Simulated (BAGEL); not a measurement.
**CH4O (methanol): HF/3-21G (density fitting with qzvpp-jkfit)**

What is the electronic atomisation energy of CH4O (methanol) at HF/3-21G (density fitting with qzvpp-jkfit)? 

Program for the calculation: BAGEL 1.2.2.

16 further runs of the same task are left out: 16 set aside as unsound or not needed.

**Measured values to compare with.**

NIST CCCBDB quotes, for the gas: dipole moment 1.7 D.

The results are compared with them further down.

**1. The structure to begin with**

The species is CH4O (6 atoms), meant as a singlet with charge 0. SMILES: `CO`. The coordinates come from a PBE0-D4/def2-TZVP relaxation.

Bond lengths: C1–O2 1.409 Å, C1–H3 1.090 Å, C1–H4 1.097 Å, C1–H5 1.097 Å, O2–H6 0.959 Å. Angles: C1–O2–H6 108.5°, O2–C1–H3 107.0°, O2–C1–H4 112.4°, O2–C1–H5 112.4°, H3–C1–H4 108.1°, H3–C1–H5 108.1°, H4–C1–H5 108.6°.

**2. The energy at HF/3-21G (density fitting with qzvpp-jkfit)**

The input, calc.json:

```json
{ "bagel": [

{
  "title": "molecule",
  "basis": "3-21g",
  "df_basis": "qzvpp-jkfit",
  "angstrom": true,
  "geometry": [
    { "atom": "C", "xyz": [      -0.088400,      -0.207400,      -0.275700 ] },
    { "atom": "O", "xyz": [      -0.165000,       0.316500,       1.030100 ] },
    { "atom": "H", "xyz": [      -0.864700,      -0.968400,      -0.360900 ] },
    { "atom": "H", "xyz": [       0.878800,      -0.683600,      -0.479200 ] },
    { "atom": "H", "xyz": [      -0.272700,       0.554400,      -1.043400 ] },
    { "atom": "H", "xyz": [       0.512100,       0.988500,       1.129100 ] }
  ]
},

{
  "title": "hf"
},

{
  "title": "print",
  "file": "orbitals.molden",
  "orbitals": true
}

]}
```

On the command line:

```console
$ BAGEL_NUM_THREADS=1 BAGEL calc.json > calc.out
```

The program printed:

```text
* using 1 threads per process

  ===============================================================
  ===============================================================

  *** Geometry ***

  { "atom" : "C", "xyz" : [     -0.167052,     -0.391929,     -0.520997 ] },
  { "atom" : "O", "xyz" : [     -0.311805,      0.598098,      1.946607 ] },
  { "atom" : "H", "xyz" : [     -1.634046,     -1.830011,     -0.682002 ] },
  { "atom" : "H", "xyz" : [      1.660691,     -1.291817,     -0.905557 ] },
  { "atom" : "H", "xyz" : [     -0.515328,      1.047664,     -1.971740 ] },
  { "atom" : "H", "xyz" : [      0.967729,      1.867994,      2.133690 ] },

  Number of auxiliary basis functions:      224

  Since a DF basis is specified, we compute 2- and 3-index integrals:
    o Being stored without compression. Storage requirement is 0.001 GB

  Number of basis functions:       26
  Number of electrons      :       18

    * METHOD: MOLECULE                             0.03

  *** RHF ***

  === Nuclear Repulsion ===
    40.4580026066

      * DIIS with orbital gradients will be used.

  === RHF iteration (3-21g) ===
      0       -114.32573953          0.03796465           0.00
      1       -114.38143437          0.01827454           0.00
      2       -114.39627582          0.00257097           0.00
[... 8 lines of this table left out ...]
     11       -114.39669052          0.00000000           0.00
    * SCF iteration converged.

    * Permanent dipole moment:
           (   -0.530225,    -0.223345,     0.586794) a.u.

    * METHOD: HF                                   0.05

    * METHOD: PRINT                                0.00

  ===============================================================
```

Wall time 0.24 s (1 thread of Arm Neoverse V2, shared host).

**3. The C atom at the same level**

The input, hf.json:

```json
{ "bagel": [

{
  "title": "molecule",
  "basis": "3-21g",
  "df_basis": "qzvpp-jkfit",
  "angstrom": true,
  "geometry": [
    { "atom": "C", "xyz": [    0.000000,    0.000000,    0.000000 ] }
  ]
},
{
  "title": "uhf",
  "nopen": 2
},
{
  "title": "print",
  "file": "orbitals.molden",
  "orbitals": true
}

]}
```

Run the same way, it converges to -37.48108 Eh (log not shown).

**4. The H atom**

The input, job.json:

```json
{ "bagel": [

{
  "title": "molecule",
  "basis": "3-21g",
  "df_basis": "qzvpp-jkfit",
  "angstrom": "true",
  "geometry": [
    { "atom": "H", "xyz": [       0.000000,       0.000000,       0.000000 ] }
  ]
},

{ "title": "uhf", "nopen": 1 },

{ "title": "print", "file": "orbitals.molden", "orbitals": "true" }

]}
```

Run the same way, it converges to -0.49620 Eh (log not shown).

**5. The O atom, same level**

The input, input.json:

```json
{ "bagel": [

{
  "title": "molecule",
  "basis": "3-21g",
  "df_basis": "qzvpp-jkfit",
  "angstrom": true,
  "geometry": [
    { "atom": "O", "xyz": [       0.000000,       0.000000,       0.000000 ] }
  ]
},

{
  "title": "uhf",
  "nopen": 2
},

{
  "title": "print",
  "file": "orbitals.molden",
  "orbitals": true
}

]}
```

Run the same way, it converges to -74.39351 Eh (log not shown).

**6. Outcome**

Level: HF/3-21G (density fitting with qzvpp-jkfit).

```
                     quantity          value
       molecule: total energy  -114.39669 Eh
      molecule: dipole moment         2.09 D
        molecule: HOMO energy      -11.78 eV
        molecule: LUMO energy        7.23 eV
      molecule: HOMO–LUMO gap       19.00 eV
         C atom: total energy   -37.48108 Eh
        C atom: dipole moment         0.00 D
                 C atom: ⟨S²⟩          2.001
         H atom: total energy    -0.49620 Eh
        H atom: dipole moment         0.00 D
                 H atom: ⟨S²⟩          0.750
         O atom: total energy   -74.39351 Eh
        O atom: dipole moment         0.00 D
                 O atom: ⟨S²⟩          2.001
electronic atomisation energy      14.621 eV
```

Taking the molecule apart into free atoms costs 14.62 eV (1411 kJ/mol), before zero-point energy and without spin-orbit coupling. Hartree–Fock lacks the correlation of the bonding pairs, which as a rule makes this value much too low; in minimal bases other errors can mask that. The basis has no polarisation functions, which makes bonds too weak. At HF/3-21G: The measured dipole moment is 1.70 D (NIST CCCBDB); the computed value is 0.39 D (23 %) too high.
